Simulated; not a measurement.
# TaN: energy over two strains

A grid of calculations on TaN (P6_3mc, No. 186; 4 atoms in the cell), to see where the energy is lowest and how it rises around there.

Program: an electronic-structure code. Level of theory: DFT PBEsol, scalar-relativistic, plane waves, PAW. These are calculated values, not measurements.

1 further run of the same task is left out (set aside as unsound or not needed). Runs told in other sessions of the task aren't counted.

## Step 1: Starting point

It takes space group P6_3mc (No. 186, hexagonal). Conventional cell: a = 3.122 Å, b = 3.122 Å, c = 6.052 Å, α = 90.00°, β = 90.00°, γ = 120.00°. Ta (site symmetry 3m) has 4 N at 1.97 to 2.09 Å in its first shell of neighbours. N (site symmetry 3m) is surrounded by 4 Ta at 1.97 to 2.09 Å.

Structure file:

```
Ta N
1.0
     3.12199    0.00000    0.00000
    -1.56099    2.70372    0.00000
     0.00000    0.00000    6.05163
Ta N
2 2
Direct
  0.33333 0.66667 0.03010
  0.66667 0.33333 0.53010
  0.33333 0.66667 0.35490
  0.66667 0.33333 0.85490
```

This cell was relaxed beforehand with the same method: volume 12.77 Å³/atom, gap on the mesh none (metal).

## Step 2: Reference run

input.yaml reads:

```yaml
crystal:
  lattice:
    - [3.1219875651, 0.0, 0.0]
    - [-1.5609937826, 2.7037205417, 0.0]
    - [0.0, 0.0, 6.05162987]
  atoms:
    - { symbol: Ta, position: [0.3333333333, 0.6666666667, 0.0301041378] }
    - { symbol: Ta, position: [0.6666666667, 0.3333333333, 0.5301041378] }
    - { symbol: "N", position: [0.3333333333, 0.6666666667, 0.3548958622] }
    - { symbol: "N", position: [0.6666666667, 0.3333333333, 0.8548958622] }
basis:
  ecutwfc: 520.0
kpoints:
  mp_grid: { grid: [15, 15, 8] }
hamiltonian:
  xc: pbesol
  pseudopotentials: { kind: paw, paw: { folder: soft_1 } }
scf:
  occupations: { method: gaussian, width: 0.15 }
output:
  forces: true
  stress: true
  eigenvalues: true
  write_density: true
  write_potential: true
  elf: true
  volumetric_format: npy
```

On the command line:

```
$ dft run input.yaml --threads 2 --pin off --max-ram 4096MiB --backend cpu --events-out ev --progress --plain --runs-dir out
```

Log:

```text
Warning: <dir> the record states the generating functional pbe (its physics header spells it `PBE`), which answers neither for hamiltonian.xc's functional nor for the pbesol family's — results may be inconsistent (PPs are generated against a specific XC)
Warning: <dir> the record states the generating functional pbe (its physics header spells it `PBE`), which answers neither for hamiltonian.xc's functional nor for the pbesol family's — results may be inconsistent (PPs are generated against a specific XC)
Warning: RAYON_NUM_THREADS=2 ignored (pool sized by the plan → 2); use --threads N
Engine: dft, aarch64-unknown-linux-gnu
Pseudopotentials: kind: paw
Pseudopotential: Ta, paw, valence charge 13, recommended cutoff 420 eV (normal), <dir>
Pseudopotential: N, paw, valence charge 5, recommended cutoff 420 eV (normal), <dir>
Functional definition: PBEsol
  exchange = pbesol_x
  correlation = pbesol_c
Crystal: 4 atoms, lattice volume = 51.082 Å³
Basis set: ecut = 520 eV, 1373 PW (Γ), exchange–correlation on 48×48×96 points (8 copies of the dense FFT grid, shifted against one another)
Bands: 22, of which v1, the nominal top of the filled ones, is band 18 counted from 1 (17 counted from 0)
Symmetry: 12 space group operations
Space group: P63mc (ITA 186), of the structure as read, at distance tolerance 3.7e-5 Å
k-points: 135 of 1800 (time reversal used)
Non-local potential: Ta, projectors of the file, l = 0: 3, l = 1: 2, l = 2: 2, l = 3: 1
Non-local potential: N, projectors of the file, l = 0: 2, l = 1: 2, l = 2: 1
PAW form: soft (Blöchl's): semilocal exchange-correlation on the pseudo side does not see the compensation charge
PAW frozen core: Ta, regenerated for the run's functional, and the local potential with it (the file was generated under x = pbe(κ = 0.804, μ = 0.2195149727645171), c = pbe(β = 0.06672455060314922))
PAW frozen core: N, regenerated for the run's functional, and the local potential with it (the file was generated under x = pbe(κ = 0.804, μ = 0.2195149727645171), c = pbe(β = 0.06672455060314922))
PAW one-centre angular grid: Ta, 590 points (default); XC on 64 Gauss nodes
PAW one-centre angular grid: N, 110 points (default); XC on 64 Gauss nodes
Initial density: superposition of atomic densities (chi_scale 0.1, normalization cell, long waves kept (reshape's long-wave potential 0.00 eV rms))
Initial wavefunctions: pseudopotential atomic-orbital guess
Functional: x = pbesol(κ = 0.804, μ = 0.12345679012345678), c = pbesol(β = 0.046)
SCF iter   1: F=—  HF=-20375.754645 eV  |F-HF|=—  |Δ(HF+E_count)|=         —  Δρ=6.19e-2  dr2=1.90e0  ethr=3.10e-3  ⟨swp⟩=4.7  Hψ=11137  notcnv=0
preconditioner: auto → Kerker (q_TF=auto, 2.574 Å⁻¹)  [metal: Δε(μ)=0.016 eV  Ē_g=8.977 eV  σ=0.150 eV  W_gap=0.06  n_scr=22 (ndim 8)  ℏωp=23.2 eV  f_vac=0.000  D(μ)=0.83/eV (n_scr^D=2)]
SCF iter   2: F=—  HF=-20375.397760 eV  |F-HF|=—  |Δ(HF+E_count)|=   3.57e-1  Δρ=3.16e-2  dr2=2.79e-1  ethr=3.10e-3  ⟨swp⟩=2.0  Hψ=5386  notcnv=0
SCF iter   3: F=—  HF=-20375.353895 eV  |F-HF|=—  |Δ(HF+E_count)|=   4.39e-2  Δρ=1.40e-2  dr2=7.49e-2  ethr=7.76e-4  ⟨swp⟩=1.0  Hψ=2970  notcnv=0
SCF iter   4: F=—  HF=-20375.337588 eV  |F-HF|=—  |Δ(HF+E_count)|=   1.63e-2  Δρ=2.08e-3  dr2=2.24e-3  ethr=2.08e-4  ⟨swp⟩=2.7  Hψ=4434  notcnv=0
SCF iter   5: F=—  HF=-20375.337296 eV  |F-HF|=—  |Δ(HF+E_count)|=   2.93e-4  Δρ=3.26e-4  dr2=6.12e-5  ethr=6.22e-6  ⟨swp⟩=2.6  Hψ=4292  notcnv=0
SCF iter   6: F=—  HF=-20375.337307 eV  |F-HF|=—  |Δ(HF+E_count)|=   1.15e-5  Δρ=6.39e-5  dr2=1.75e-6  ethr=1.70e-7  ⟨swp⟩=2.2  Hψ=4137  notcnv=0
SCF iter   7: F=-20375.337307 eV  HF=-20375.337308 eV  |F-HF|=8.00e-9  |Δ(HF+E_count)|=   3.54e-7  Δρ=1.08e-5  dr2=6.26e-8  ethr=2.78e-10  ⟨swp⟩=7.5  Hψ=21404  notcnv=0
SCF 1 converged in 7 iterations: F = -20375.337307 eV  dr2 = 6.26e-8
SCF converged after 7 iterations
Free energy (F): -20375.337307 eV
Harris-Foulkes:  -20375.337308 eV  (|F-HF|=8.00e-9)
Internal energy: -20375.327473 eV  (E = F + TS)
E sigma→0 (E₀):  -20375.332390 eV
Entropy (-TS):   -0.009835 eV (-2.459 meV/atom)
Fermi energy:    16.565470 eV
--- Per-component energies (eV) ---
  E_band       = -237.310231
  E_kinetic    = 1042.361153
  E_local      = -1596.751084  (includes V_loc(G=0)·N_el)
  E_nonlocal   = 54.238762
  E_hartree    = 564.817674
  E_xc         = -754.716604
  E_vxc        = -615.958347  (∫ρ·V_xc dr)
  E_paw        = -16609.436860  (= ΣΔE_a)
  E_vpaw       = -250.836073  (= ΣTr[D̂ρ^β])
  E_aug_tail   = 0.000011  (compensation charges beyond the density's cutoff)
  E_ewald      = -3076.324149
  E_core_change = 0.483623  (= ΣΔE_core)
  E_smearing   = -0.009835  (= −TS)
  E_closure    = -0.000000  (closes the sum)
  Σ components = -20375.337307   (vs F -20375.337307, Δ=0.00e0)
--- Forces (eV/Å), atoms counted from 1 ---
  atom   1  Ta    -0.00000000    -0.00000000    -0.00238402
  atom   2  Ta     0.00000000     0.00000000    -0.00238402
  atom   3  N      0.00000000     0.00000000     0.00243615
  atom   4  N     -0.00000000    -0.00000000     0.00243615
  max |Σ_I F_I| component: 1.04e-4 eV/Å
--- Stress (GPa, compression-positive) ---
       -0.006094       0.000000       0.000000
        0.000000      -0.006094       0.000000
        0.000000       0.000000       0.056982
  P = ⅓ Tr σ = 0.0149 GPa (0.149 kbar)
--- Band table (eV; the first three rows and the last of 135) ---
  k-point 0: bands = ["-51.9947", "-51.9831", "-18.9351", "-18.5608", "-18.2870", "-18.2870", "-18.2556", "-18.2556", "-0.5003", "1.1359", "9.1671", "9.4684", "11.0834", "11.0834", "11.9593", "11.9593", "15.7483", "15.8935", "16.6934", "16.6934", "18.7956", "18.7956"]
  k-point 1: bands = ["-51.9943", "-51.9835", "-18.9214", "-18.5756", "-18.2858", "-18.2858", "-18.2568", "-18.2568", "-0.4400", "1.0725", "9.1350", "9.4217", "11.1102", "11.1102", "11.9171", "11.9171", "15.8604", "16.0526", "16.7533", "16.7533", "18.6365", "18.6365"]
  k-point 2: bands = ["-51.9930", "-51.9848", "-18.8822", "-18.6176", "-18.2824", "-18.2824", "-18.2602", "-18.2602", "-0.2673", "0.8919", "9.0705", "9.3043", "11.1888", "11.1888", "11.8022", "11.8022", "16.1583", "16.4336", "16.9282", "16.9282", "18.3151", "18.3151"]
  k-point 134: bands = ["-51.9493", "-51.9493", "-18.7823", "-18.7823", "-18.6486", "-18.6486", "-18.5784", "-18.5784", "1.2021", "1.2021", "9.9994", "9.9994", "10.0530", "10.0530", "12.1291", "12.1291", "15.5752", "15.5752", "17.0522", "17.0522", "19.7842", "19.7842"]
```

Wall time 22 s (2 threads of Arm Neoverse N1, shared host); peak memory 0.48 GiB.

Density in a lattice plane of the grid's cell (edges 3.12 and 6.05 Å, at 0.333 of the third edge), which holds Ta and N.

Values in e/Å³, 12 rows by 6 columns:
```
0.42 0.32 0.44 1.46 2.93 1.48
0.33 0.15 0.35 1.95 3.52 1.97
0.21 0.11 0.22 0.82 1.70 0.83
0.20 0.13 0.20 0.75 1.58 0.76
0.40 0.21 0.44 3.34 4.67 3.29
0.51 0.31 0.57 3.78 4.16 3.69
0.42 0.47 0.44 1.14 2.62 1.16
0.33 0.48 0.35 0.24 0.26 0.23
0.21 0.28 0.22 0.14 0.12 0.14
0.19 0.26 0.20 0.13 0.12 0.13
0.40 0.75 0.44 0.21 0.19 0.20
0.52 0.89 0.57 0.47 0.61 0.47
```
Columns run along the first of these edges and rows up along the second, over one cell in 6 and 12 even steps from the bottom left corner. Atoms in the plane (fractional): Ta at (0.67, 0.53), N at (0.67, 0.85).

ELF in the same plane.

Values, 12 rows by 6 columns:
```
0.28 0.12 0.31 0.79 0.57 0.78
0.48 0.09 0.47 0.76 0.19 0.74
0.33 0.14 0.33 0.72 0.81 0.72
0.13 0.24 0.14 0.26 0.44 0.26
0.19 0.30 0.22 0.76 0.49 0.74
0.20 0.35 0.24 0.74 0.25 0.71
0.27 0.57 0.30 0.45 0.77 0.45
0.47 0.62 0.47 0.14 0.14 0.14
0.33 0.39 0.33 0.23 0.21 0.22
0.13 0.12 0.14 0.20 0.24 0.21
0.19 0.38 0.22 0.17 0.24 0.18
0.20 0.39 0.24 0.43 0.66 0.43
```
Columns run along the first of these edges and rows up along the second, over one cell in 6 and 12 even steps from the bottom left corner. Atoms in the plane (fractional): Ta at (0.67, 0.53), N at (0.67, 0.85).

Both are smooth fields of the valence electrons: close to the nuclei they are not physical.

The highest ELF values outside the cores: 0.85 in the shell around N, 0.6 Å from N; 0.74 between the atoms, 1.8 Å from Ta.

## Step 3: The grid

The energy is mapped over two homogeneous strains (x along [1 0 0], y along [1 2 0], z along [0 0 1] of the conventional cell).

The axes are (1) strain +e along x and -e along y: 5 values from −15.0 %; (2) strain +e along z and -e/2 along x and y: 5 values from −15.0 %.

Nothing else is relaxed (fractional coordinates fixed). Energies count from the relaxed crystal. Points are written as (first, second).

Of the runs on the grid, 8 are shown in the steps below; the others differ only in the two coordinates.

## Step 4: The run at (15.0 %, 0.0 %)

Changes to input.yaml since step 2:

```diff
@@ -2,4 +2,4 @@
   lattice:
-    - [3.1219875651, 0.0, 0.0]
-    - [-1.5609937826, 2.7037205417, 0.0]
+    - [3.5902856999, 0.0, 0.0]
+    - [-1.79514285, 2.2981624604, 0.0]
     - [0.0, 0.0, 6.05162987]
@@ -23,5 +23 @@
   eigenvalues: true
-  write_density: true
-  write_potential: true
-  elf: true
-  volumetric_format: npy
```

On the command line:

```
$ dft run input.yaml --threads 2 --pin off --max-ram 4096MiB --backend cpu --events-out ev --progress --plain --runs-dir out
```

Log, cut to the lines that bear on the results:

```text
Warning: <dir> the record states the generating functional pbe (its physics header spells it `PBE`), which answers neither for hamiltonian.xc's functional nor for the pbesol family's — results may be inconsistent (PPs are generated against a specific XC)
[...]
Warning: RAYON_NUM_THREADS=2 ignored (pool sized by the plan → 2); use --threads N
[...]
[... 4 set-up lines as earlier in the session ...]
[...]
Crystal: 4 atoms, lattice volume = 49.932 Å³
Basis set: ecut = 520 eV, 1373 PW (Γ), exchange–correlation on 54×48×96 points (8 copies of the dense FFT grid, shifted against one another)
Bands: 22, of which v1, the nominal top of the filled ones, is band 18 counted from 1 (17 counted from 0)
Symmetry: 4 space group operations
Space group: Cmc21 (ITA 36), of the structure as read, at distance tolerance 3.7e-5 Å
k-points: 320 of 1800 (time reversal used)
[...]
SCF iter   1: F=—  HF=-20374.044318 eV  |F-HF|=—  |Δ(HF+E_count)|=         —  Δρ=6.96e-2  dr2=2.22e0  ethr=3.10e-3  ⟨swp⟩=4.8  Hψ=26791  notcnv=0
[...]
SCF iter   8: F=-20373.434225 eV  HF=-20373.434225 eV  |F-HF|=1.95e-9  |Δ(HF+E_count)|=   3.10e-8  Δρ=4.15e-6  dr2=8.13e-9  ethr=2.78e-10  ⟨swp⟩=5.1  Hψ=29848  notcnv=0
[...]
SCF converged after 8 iterations
Free energy (F): -20373.434225 eV
[...]
E sigma→0 (E₀):  -20373.427967 eV
Entropy (-TS):   -0.012516 eV (-3.129 meV/atom)
Fermi energy:    16.958960 eV
[...]
--- Forces (eV/Å), atoms counted from 1 ---
  atom   1  Ta     0.00000000    -3.87364923     1.10914802
  atom   2  Ta    -0.00000000     3.87364923     1.10914802
  atom   3  N      0.00000000    -3.58747875    -1.10914964
  atom   4  N     -0.00000000     3.58747875    -1.10914964
[...]
--- Stress (GPa, compression-positive) ---
      -16.881964      -0.000000       0.000000
       -0.000000      55.481757       0.000000
        0.000000       0.000000      11.100881
  P = ⅓ Tr σ = 16.5669 GPa (165.669 kbar)
--- Band table (eV; the first three rows and the last of 320) ---
[... band rows left out ...]
[...]
```

Run time: 39 s. Hardware: 2 threads of Arm Neoverse N1, shared host; peak memory 0.68 GiB.

On the map this point reads 476 meV/atom.

## Step 5: A run with other settings

Changes to input.yaml since step 4:

```diff
@@ -6,3 +6,3 @@
   atoms:
-    - { symbol: Ta, position: [0.3333333333, 0.6666666667, 0.0301041378] }
+    - { symbol: Ta, position: [0.3333333333, 0.6666666667, 0.0301041378], spin: 2.0 }
     - { symbol: Ta, position: [0.6666666667, 0.3333333333, 0.5301041378] }
@@ -19,5 +19,6 @@
   occupations: { method: gaussian, width: 0.15 }
+  max_iter: 80
 output:
   forces: true
+  eigenvalues: true
   stress: true
-  eigenvalues: true
```

On the command line:

```
$ dft run input.yaml --threads 2 --pin off --max-ram 4096MiB --backend cpu --events-out ev --progress --plain --runs-dir out
```

Log:

```text
Error: inconsistent input (magnetization.spin_polarized): false but per-atom `spin:`, `per_species`, `initial_magnetization`, `magnetic_field`, or `spin_locking` is set
```

Run time: 0.04 s. Hardware: 2 threads of Arm Neoverse N1, shared host; peak memory 0.03 GiB.

## Step 6: Why it ended so

The program refused the input before any cycle. It says: «inconsistent input (magnetization.spin_polarized): false but per-atom `spin:`, `per_species`, `initial_magnetization`, `magnetic_field`, or `spin_locking` is set»

Moments need two spin channels, and the input asks for one.

Fix: make the spin settings agree.

## Step 7: Point (15.0 %, 15.0 %)

Changes to input.yaml since step 4:

```diff
@@ -2,5 +2,5 @@
   lattice:
-    - [3.5902856999, 0.0, 0.0]
-    - [-1.79514285, 2.2981624604, 0.0]
-    - [0.0, 0.0, 6.05162987]
+    - [3.3561366325, 0.0, 0.0]
+    - [-1.6780683163, 2.0953834198, 0.0]
+    - [0.0, 0.0, 6.9593743505]
   atoms:
```

On the command line:

```
$ dft run input.yaml --threads 2 --pin off --max-ram 4096MiB --backend cpu --events-out ev --progress --plain --runs-dir out
```

Log, cut to the lines that bear on the results:

```text
[...]
SCF converged after 7 iterations
Free energy (F): -20371.039773 eV
[...]
E sigma→0 (E₀):  -20371.026662 eV
Entropy (-TS):   -0.026222 eV (-6.556 meV/atom)
Fermi energy:    16.697835 eV
[...]
--- Forces (eV/Å), atoms counted from 1 ---
  atom   1  Ta     0.00000000    -2.57078876     3.19820027
  atom   2  Ta    -0.00000000     2.57078876     3.19820027
  atom   3  N      0.00000000    -2.50857259    -3.19821353
  atom   4  N     -0.00000000     2.50857259    -3.19821353
[...]
--- Stress (GPa, compression-positive) ---
       10.239951      -0.000000      -0.000000
       -0.000000      80.016387       0.000000
        0.000000       0.000000     -25.333292
  P = ⅓ Tr σ = 21.6410 GPa (216.410 kbar)
--- Band table (eV; the first three rows and the last of 320) ---
  k-point 0: bands = ["-51.2356", "-51.2326", "-18.1024", "-17.9356", "-17.2449", "-17.2397", "-17.1051", "-17.0971", "0.4482", "1.7039", "8.9752", "9.9132", "11.7051", "11.8537", "13.6564", "14.4846", "15.8353", "16.7367", "16.8425", "17.8819", "20.1369", "20.6676"]
[...]
```

Run time: 38 s. Hardware: 2 threads of Arm Neoverse N1, shared host; peak memory 0.67 GiB.

On the map this point reads 1074 meV/atom.

## Step 8: Point (−15.0 %, 15.0 %)

Changes to input.yaml since step 7:

```diff
@@ -2,4 +2,4 @@
   lattice:
-    - [3.3561366325, 0.0, 0.0]
-    - [-1.6780683163, 2.0953834198, 0.0]
+    - [2.419540363, 0.0, 0.0]
+    - [-1.2097701815, 2.9064995823, 0.0]
     - [0.0, 0.0, 6.9593743505]
```

On the command line:

```
$ dft run input.yaml --threads 2 --pin off --max-ram 4096MiB --backend cpu --events-out ev --progress --plain --runs-dir out
```

Log, cut to the lines that bear on the results:

```text
[...]
SCF converged after 8 iterations
Free energy (F): -20370.334062 eV
[...]
E sigma→0 (E₀):  -20370.319632 eV
Entropy (-TS):   -0.028861 eV (-7.215 meV/atom)
Fermi energy:    16.444271 eV
[...]
--- Forces (eV/Å), atoms counted from 1 ---
  atom   1  Ta     0.00000000     2.04736046     2.11393629
  atom   2  Ta     0.00000000    -2.04736046     2.11393629
  atom   3  N      0.00000000     1.70953210    -2.11392652
  atom   4  N      0.00000000    -1.70953210    -2.11392652
[...]
--- Stress (GPa, compression-positive) ---
      112.151790       0.000000       0.000000
        0.000000      -5.342195       0.000000
        0.000000       0.000000     -32.496195
  P = ⅓ Tr σ = 24.7711 GPa (247.711 kbar)
--- Band table (eV; the first three rows and the last of 320) ---
  k-point 0: bands = ["-51.2878", "-51.2849", "-18.1262", "-17.9632", "-17.6932", "-17.6868", "-16.3018", "-16.2963", "0.4361", "1.6726", "9.0152", "9.9177", "11.4089", "11.7562", "14.6551", "14.7905", "15.5892", "16.0782", "17.0036", "17.1685", "19.5507", "20.3613"]
[...]
```

Run time: 41 s. Hardware: 2 threads of Arm Neoverse N1, shared host; peak memory 0.67 GiB.

That is 1251 meV/atom from the zero.

## Step 9: Grid point (0.0 %, 15.0 %)

Changes to input.yaml since step 8:

```diff
@@ -2,4 +2,4 @@
   lattice:
-    - [2.419540363, 0.0, 0.0]
-    - [-1.2097701815, 2.9064995823, 0.0]
+    - [2.8878384977, 0.0, 0.0]
+    - [-1.4439192489, 2.500941501, 0.0]
     - [0.0, 0.0, 6.9593743505]
@@ -23 +23,5 @@
   eigenvalues: true
+  write_density: true
+  write_potential: true
+  elf: true
+  volumetric_format: npy
```

On the command line:

```
$ dft run input.yaml --threads 2 --pin off --max-ram 4096MiB --backend cpu --events-out ev --progress --plain --runs-dir out
```

Log, cut to the lines that bear on the results:

```text
[...]
SCF converged after 7 iterations
Free energy (F): -20373.542070 eV
[...]
E sigma→0 (E₀):  -20373.535115 eV
Entropy (-TS):   -0.013910 eV (-3.477 meV/atom)
Fermi energy:    15.971264 eV
[...]
--- Forces (eV/Å), atoms counted from 1 ---
  atom   1  Ta    -0.00000000    -0.00000000     2.04040408
  atom   2  Ta     0.00000000     0.00000000     2.04040408
  atom   3  N      0.00000000     0.00000000    -2.04038775
  atom   4  N     -0.00000000    -0.00000000    -2.04038775
[...]
--- Stress (GPa, compression-positive) ---
       26.453947       0.000000      -0.000000
        0.000000      26.453947       0.000000
       -0.000000       0.000000     -44.903701
  P = ⅓ Tr σ = 2.6681 GPa (26.681 kbar)
--- Band table (eV; the first three rows and the last of 135) ---
  k-point 0: bands = ["-51.8804", "-51.8777", "-18.6503", "-18.4972", "-17.9128", "-17.9128", "-17.9063", "-17.9063", "0.0519", "1.2231", "8.5301", "9.5674", "12.5649", "12.5649", "12.9403", "12.9403", "14.9403", "15.8571", "17.4894", "17.4894", "18.5217", "18.5217"]
[...]
```

It took 23 s on 2 threads of Arm Neoverse N1, shared host; peak memory 0.48 GiB.

Density in a lattice plane of the grid's cell (edges 2.89 and 6.96 Å, at 0.333 of the third edge), which holds Ta and N.

Ten even steps from ' ' (0.10 e/Å³) to '@' (4.74 e/Å³):
```
        ....::::::..
        ..--****==::
        ..==####**::
        ..--++**--..
          ..::::..  
                    
          ..::::..  
        ..++%%@@**::
..      --%%%%%%@@++
..      --%%@@@@@@==
        ..==####++::
  ....      ......  
  ....              
                    
                    
                    
                    
  ....              
..::::..            
....::..            
```
Columns run along the first of these edges and rows up along the second, over one cell in 10 and 20 even steps from the bottom left corner. Atoms in the plane (fractional): Ta at (0.67, 0.53), N at (0.67, 0.85).

ELF in the same plane.

Ten even steps from ' ' (0.09) to '@' (0.84):
```
........--##%%%%%%++
==    --%%@@++==%%%%
**..  ==@@%%..  **@@
++..  --%%@@%%##@@@@
--    ::++%%@@@@@@**
        ..::----::..
  ..::    ::++++--..
..::::..==%%%%%%@@**
--::::::##%%::..##%%
::::::..**%%==::####
..====::::**%%@@%%==
==####++....----....
**%%%%##==..      ::
++####**--..      ::
--====--::..      ..
          ........  
          ..----::  
..::--::  ..----::..
::++**==....::::....
::====--..::====--..
```
Columns run along the first of these edges and rows up along the second, over one cell in 10 and 20 even steps from the bottom left corner. Atoms in the plane (fractional): Ta at (0.67, 0.53), N at (0.67, 0.85).

Both are smooth fields of the valence electrons: close to the nuclei they are not physical.

Outside the cores ELF peaks at 0.86 in the shell around N, 0.7 Å from N; 0.82 on the N–Ta line, 0.7 Å from N; 0.82 beside N, off the lines to its neighbours, 0.7 Å from N.

That is 449 meV/atom from the zero.

(Continued in part 2 of 2.)
